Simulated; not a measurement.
**C2H6BI: one molecule under many settings**

How do the results and run time of C2H6BI respond when the settings are drawn wide?

Method: the settings change from run to run; program: unnamed code, Gaussian basis.

**1. The geometry**

The structure was relaxed beforehand with PBE0-D4 in a triple-zeta def2 set. I takes a core potential in def2 sets; no spin-orbit term is included.

SMILES `CB(C)I`, 10 atoms, charge 0, spin multiplicity 1.

Atoms are counted from 1 here; the program's logs count them from 0.

Bond lengths: C1–B2 1.553 Å, C1–H5 1.088 Å, C1–H6 1.098 Å, C1–H7 1.097 Å, B2–C3 1.557 Å, B2–I4 2.155 Å, C3–H8 1.093 Å, C3–H9 1.095 Å, C3–H10 1.095 Å. Angles: B2–C1–H5 116.0°, B2–C1–H6 108.5°, B2–C1–H7 109.0°, H5–C1–H6 108.8°, H5–C1–H7 109.0°, H6–C1–H7 105.0°, C1–B2–C3 124.2°, C1–B2–I4 118.8°, C3–B2–I4 117.0°, B2–C3–H8 113.0°, B2–C3–H9 110.4°, B2–C3–H10 110.5°, H8–C3–H9 108.6°, H8–C3–H10 108.6°, H9–C3–H10 105.3°.

Coordinates:

| atom | x (Å) | y (Å) | z (Å) |
| --- | --- | --- | --- |
| C1 | -0.42362 | 1.19346 | -0.60513 |
| B2 | -0.27203 | -0.31124 | -0.25011 |
| C3 | 0.70718 | -0.86207 | 0.82752 |
| I4 | -1.48776 | -1.75204 | -1.29405 |
| H5 | -1.13463 | 1.42779 | -1.39519 |
| H6 | -0.71221 | 1.73858 | 0.30316 |
| H7 | 0.55989 | 1.59644 | -0.87823 |
| H8 | 1.29292 | -0.07762 | 1.31305 |
| H9 | 0.15769 | -1.41485 | 1.59669 |
| H10 | 1.39568 | -1.58944 | 0.38499 |

**2. PBE0/def2-TZVP**

Set apart from the defaults: high accuracy.

in.yaml reads:

```yaml
crystal:
  periodic: [false, false, false]
  atoms:
    - {symbol: C, position_ang: [-0.423619, 1.193464, -0.605127]}
    - {symbol: B, position_ang: [-0.272032, -0.311243, -0.250107]}
    - {symbol: C, position_ang: [0.707181, -0.862073, 0.827525]}
    - {symbol: I, position_ang: [-1.487762, -1.752041, -1.294052]}
    - {symbol: H, position_ang: [-1.134626, 1.427786, -1.395195]}
    - {symbol: H, position_ang: [-0.712214, 1.738579, 0.303161]}
    - {symbol: H, position_ang: [0.559890, 1.596440, -0.878235]}
    - {symbol: H, position_ang: [1.292916, -0.077618, 1.313054]}
    - {symbol: H, position_ang: [0.157687, -1.414855, 1.596688]}
    - {symbol: H, position_ang: [1.395676, -1.589441, 0.384988]}
basis:
  gaussian: {orbitals: def2-TZVP}
hamiltonian: {xc: {name: PBE0}}
accuracy: high
output: {forces: true}
```

Launch:

```bash
$ dft run in.yaml --threads 4 --pin off --events-out ev --progress --plain --max-ram 10444MiB
```

Output:

```text
Functional definition: PBE0
  name "PBE0"
  cite "Adamo & Barone, J. Chem. Phys. 110, 6158 (1999) doi:10.1063/1.478522"
  cite "Perdew, Burke & Ernzerhof, Phys. Rev. Lett. 77, 3865 (1996) doi:10.1103/PhysRevLett.77.3865"
  parent pbe
  parameter a = 0.25
  parameter kappa = 0.804
  parameter beta = 0.06672455060314922
  exchange = (1 - a)*pbe_x(kappa = kappa, mu = beta*pi^2/3) + a*exact_x
  correlation = pbe_c(beta = beta)
3343 factors; integrals over basis functions are off by at most 5.3e-9 eV
mean field evaluation 1: about -10937.5559 eV, gradient 6.8e1 eV
mean field evaluation 2: about -10931.2759 eV, gradient 8.0e1 eV
mean field evaluation 4: about -10948.0029 eV, gradient 5.3e0 eV
mean field evaluation 8: about -10948.1709 eV, gradient 1.5e-1 eV
mean field evaluation 16: about -10948.1710 eV, gradient 2.6e-5 eV
mean field -10948.17097693 eV, -402.3378624655 hartree, gradient 3.4e-8 eV, S^2 0.000000; 0 other end points of the search recorded, 0 dependent functions left out
the calculation of the forces begins
reference -10948.17097967 eV, -402.3378625659 hartree; 24, 24 occupied and 155, 155 virtual orbitals, 3343 factors
Total energy: -10948.17097967 eV, -402.3378625659 hartree
Atom 0 at    -0.423619     1.193464    -0.605127 Å, force    -0.000824     0.013014    -0.002413 eV/Å
Atom 1 at    -0.272032    -0.311243    -0.250107 Å, force     0.001162    -0.001145     0.001221 eV/Å
Atom 2 at     0.707181    -0.862073     0.827525 Å, force     0.008171    -0.003138     0.007679 eV/Å
Atom 3 at    -1.487762    -1.752041    -1.294052 Å, force    -0.014958    -0.016951    -0.012735 eV/Å
Atom 4 at    -1.134626     1.427786    -1.395195 Å, force    -0.000305     0.002630    -0.001156 eV/Å
Atom 5 at    -0.712214     1.738579     0.303161 Å, force    -0.000578     0.004287     0.000770 eV/Å
Atom 6 at     0.559890     1.596440    -0.878235 Å, force     0.001301     0.003715    -0.001246 eV/Å
Atom 7 at     1.292916    -0.077618     1.313054 Å, force     0.002071     0.000340     0.003647 eV/Å
Atom 8 at     0.157687    -1.414855     1.596688 Å, force     0.001563    -0.001481     0.003381 eV/Å
Atom 9 at     1.395676    -1.589441     0.384988 Å, force     0.002398    -0.001272     0.000852 eV/Å
Dipole moment:     0.232466     0.260101     0.204696 e Å
```

It took 11 s on 4 threads of Arm Neoverse V1, shared host; peak memory 0.93 GiB.

Largest force 0.026 eV/Å, dipole 1.94 D.

**3. BHLYP/def2-mTZVP**

Set apart from the defaults: high accuracy.

in.yaml, as its differences from that of step 2:

```diff
@@ -14,4 +14,4 @@
 basis:
-  gaussian: {orbitals: def2-TZVP}
-hamiltonian: {xc: {name: PBE0}}
+  gaussian: {orbitals: def2-mTZVP}
+hamiltonian: {xc: {name: BHLYP}}
 accuracy: high
```

Same command.

Output:

```text
Functional definition: BHLYP
  name "BHLYP"
  cite "Becke, J. Chem. Phys. 98, 1372 (1993) doi:10.1063/1.464304"
  cite "Becke, Phys. Rev. A 38, 3098 (1988) doi:10.1103/PhysRevA.38.3098"
  cite "Lee, Yang & Parr, Phys. Rev. B 37, 785 (1988) doi:10.1103/PhysRevB.37.785"
  parameter a = 0.5
  exchange = (1 - a)*b88_x + a*exact_x
  correlation = lyp_c
2306 factors; integrals over basis functions are off by at most 3.9e-9 eV
mean field evaluation 1: about -10939.0355 eV, gradient 5.4e1 eV
mean field evaluation 2: about -10940.5675 eV, gradient 4.4e1 eV
mean field evaluation 4: about -10945.5422 eV, gradient 2.1e0 eV
mean field evaluation 8: about -10945.6191 eV, gradient 6.8e-2 eV
mean field evaluation 16: about -10945.6191 eV, gradient 1.8e-5 eV
mean field -10945.61913567 eV, -402.2440840288 hartree, gradient 8.1e-8 eV, S^2 0.000000; 0 other end points of the search recorded, 0 dependent functions left out
the calculation of the forces begins
reference -10945.61916414 eV, -402.2440850748 hartree; 24, 24 occupied and 87, 87 virtual orbitals, 2306 factors
Total energy: -10945.61916414 eV, -402.2440850748 hartree
Atom 0 at    -0.423619     1.193464    -0.605127 Å, force     0.045414     0.181471     0.031928 eV/Å
Atom 1 at    -0.272032    -0.311243    -0.250107 Å, force     0.100956     0.138145     0.079332 eV/Å
Atom 2 at     0.707181    -0.862073     0.827525 Å, force     0.090673    -0.108323     0.108111 eV/Å
Atom 3 at    -1.487762    -1.752041    -1.294052 Å, force    -0.121675    -0.146347    -0.103443 eV/Å
Atom 4 at    -1.134626     1.427786    -1.395195 Å, force     0.207792    -0.034971     0.223644 eV/Å
Atom 5 at    -0.712214     1.738579     0.303161 Å, force     0.048110    -0.097229    -0.247096 eV/Å
Atom 6 at     0.559890     1.596440    -0.878235 Å, force    -0.261274    -0.065500     0.037516 eV/Å
Atom 7 at     1.292916    -0.077618     1.313054 Å, force    -0.139629    -0.222997    -0.108837 eV/Å
Atom 8 at     0.157687    -1.414855     1.596688 Å, force     0.172102     0.155355    -0.163373 eV/Å
Atom 9 at     1.395676    -1.589441     0.384988 Å, force    -0.142469     0.200396     0.142216 eV/Å
Dipole moment:     0.235544     0.261987     0.207389 e Å
```

Run time: 4.7 s. Hardware: 4 threads of Arm Neoverse V1, shared host; peak memory 0.42 GiB.

Largest force 0.307 eV/Å, dipole 1.96 D.

**4. B3LYP/def2-SVPD**

Options: density fitting with def2-universal-jkfit, a grid of angular degree 23, a point charge of 0.50 e beside it.

in.yaml, as its differences from that of step 3:

```diff
@@ -14,5 +14,4 @@
 basis:
-  gaussian: {orbitals: def2-mTZVP}
-hamiltonian: {xc: {name: BHLYP}}
-accuracy: high
+  gaussian: {orbitals: def2-SVPD, fitting: {mean_field: def2-universal-jkfit}, final_grid: {core_spheres: 8, valence_spheres: 7, degree: 23}, point_charges: [{charge: 0.50, position_ang: [5.410, -0.734, -0.825]}]}
+hamiltonian: {xc: {name: B3LYP}}
 output: {forces: true}
```

Same command.

Output:

```text
Functional definition: B3LYP
  name "B3LYP"
  cite "Stephens, Devlin, Chabalowski & Frisch, J. Phys. Chem. 98, 11623 (1994) doi:10.1021/j100096a001"
  cite "Becke, Phys. Rev. A 38, 3098 (1988) doi:10.1103/PhysRevA.38.3098"
  cite "Lee, Yang & Parr, Phys. Rev. B 37, 785 (1988) doi:10.1103/PhysRevB.37.785"
  cite "Vosko, Wilk & Nusair, Can. J. Phys. 58, 1200 (1980) doi:10.1139/p80-159"
  parameter a0 = 0.2
  parameter ax = 0.72
  parameter ac = 0.81
  exchange = (1 - a0 - ax)*slater_x + ax*b88_x + a0*exact_x
  correlation = (1 - ac)*vwn_rpa_c + ac*lyp_c
551 factors; integrals over basis functions are off by at most 2.3e-1 eV
mean field evaluation 1: about -10941.6073 eV, gradient 6.2e1 eV
mean field evaluation 2: about -10934.2987 eV, gradient 7.7e1 eV
mean field evaluation 4: about -10951.0389 eV, gradient 5.1e0 eV
mean field evaluation 8: about -10951.1198 eV, gradient 2.2e-2 eV
mean field -10951.11983037 eV, -402.4462308304 hartree, gradient 2.9e-5 eV, S^2 0.000000; 0 other end points of the search recorded, 0 dependent functions left out
the calculation of the forces begins
reference -10951.12010516 eV, -402.4462409290 hartree; 24, 24 occupied and 119, 119 virtual orbitals, 551 factors
Total energy: -10951.12010516 eV, -402.4462409290 hartree
Atom 0 at    -0.423619     1.193464    -0.605127 Å, force     0.009196    -0.103162     0.018947 eV/Å
Atom 1 at    -0.272032    -0.311243    -0.250107 Å, force    -0.092060     0.061302    -0.042037 eV/Å
Atom 2 at     0.707181    -0.862073     0.827525 Å, force     0.064180     0.023674    -0.000188 eV/Å
Atom 3 at    -1.487762    -1.752041    -1.294052 Å, force    -0.168989    -0.233727    -0.166190 eV/Å
Atom 4 at    -1.134626     1.427786    -1.395195 Å, force    -0.155344     0.080847    -0.179854 eV/Å
Atom 5 at    -0.712214     1.738579     0.303161 Å, force    -0.064029     0.143612     0.204359 eV/Å
Atom 6 at     0.559890     1.596440    -0.878235 Å, force     0.227847     0.136359    -0.067953 eV/Å
Atom 7 at     1.292916    -0.077618     1.313054 Å, force     0.129409     0.207742     0.153236 eV/Å
Atom 8 at     0.157687    -1.414855     1.596688 Å, force    -0.100829    -0.108398     0.179492 eV/Å
Atom 9 at     1.395676    -1.589441     0.384988 Å, force     0.146645    -0.201505    -0.097435 eV/Å
Dipole moment:     0.085553     0.241910     0.188179 e Å
```

Run time: 1 s. Hardware: 4 threads of Arm Neoverse V1, shared host.

Largest force 0.333 eV/Å, dipole 1.53 D.

**5. RPBE/def2-TZVP**

This run has charge +1, multiplicity 2, D4 dispersion.

in.yaml, as its differences from that of step 4:

```diff
@@ -14,4 +14,6 @@
 basis:
-  gaussian: {orbitals: def2-SVPD, fitting: {mean_field: def2-universal-jkfit}, final_grid: {core_spheres: 8, valence_spheres: 7, degree: 23}, point_charges: [{charge: 0.50, position_ang: [5.410, -0.734, -0.825]}]}
-hamiltonian: {xc: {name: B3LYP}}
+  gaussian: {orbitals: def2-TZVP}
+total_charge: 1
+magnetization: {spin_polarized: true, initial_magnetization: 1}
+hamiltonian: {xc: {name: RPBE}, dispersion: d4}
 output: {forces: true}
```

Launched as before.

Output:

```text
Functional definition: RPBE
  name "RPBE"
  cite "Hammer, Hansen & Nørskov, Phys. Rev. B 59, 7413 (1999) doi:10.1103/PhysRevB.59.7413"
  cite "Perdew, Burke & Ernzerhof, Phys. Rev. Lett. 77, 3865 (1996) doi:10.1103/PhysRevLett.77.3865"
  parameter kappa = 0.804
  parameter beta = 0.06672455060314922
  exchange = rpbe_x(kappa = kappa, mu = beta*pi^2/3)
  correlation = pbe_c(beta = beta)
1160 factors; their error is unknown
mean field evaluation 1: about -10900.2432 eV, gradient 9.0e1 eV
mean field evaluation 2: about -10215.2134 eV, gradient 2.9e2 eV
mean field evaluation 4: about -10942.7793 eV, gradient 1.6e1 eV
mean field evaluation 8: about -10944.2177 eV, gradient 2.1e-1 eV
mean field evaluation 16: about -10944.1914 eV, gradient 9.9e-4 eV
mean field evaluation 32: about -10942.9828 eV, gradient 3.0e0 eV
mean field -10944.19140446 eV, -402.1916158746 hartree, gradient 1.6e-5 eV, S^2 0.752815; 5 other end points of the search recorded, 0 dependent functions left out
the calculation of the forces begins
reference -10944.19144399 eV, -402.1916173272 hartree; 24, 23 occupied and 155, 156 virtual orbitals, 1160 factors
Total energy: -10944.81232497 eV, -402.2144342825 hartree
Atom 0 at    -0.423619     1.193464    -0.605127 Å, force    -0.392918     0.178384    -0.433835 eV/Å
Atom 1 at    -0.272032    -0.311243    -0.250107 Å, force     0.421329     0.284251     0.395999 eV/Å
Atom 2 at     0.707181    -0.862073     0.827525 Å, force     0.021510    -0.375667     0.070470 eV/Å
Atom 3 at    -1.487762    -1.752041    -1.294052 Å, force    -0.143838    -0.096707    -0.134361 eV/Å
Atom 4 at    -1.134626     1.427786    -1.395195 Å, force    -0.144176     0.189143    -0.179484 eV/Å
Atom 5 at    -0.712214     1.738579     0.303161 Å, force    -0.118195    -0.035527     0.302002 eV/Å
Atom 6 at     0.559890     1.596440    -0.878235 Å, force     0.299801    -0.091305    -0.087683 eV/Å
Atom 7 at     1.292916    -0.077618     1.313054 Å, force    -0.010860     0.301719    -0.053637 eV/Å
Atom 8 at     0.157687    -1.414855     1.596688 Å, force    -0.139828    -0.153102     0.229034 eV/Å
Atom 9 at     1.395676    -1.589441     0.384988 Å, force     0.207174    -0.201189    -0.108504 eV/Å
Dipole moment:     0.288775     0.332320     0.253490 e Å
```

Run time: 4.9 s. Hardware: 4 threads of Arm Neoverse V1, shared host; peak memory 0.3 GiB.

Largest force 0.644 eV/Å, ⟨S²⟩ 0.753.

[end of part 1 of 2]
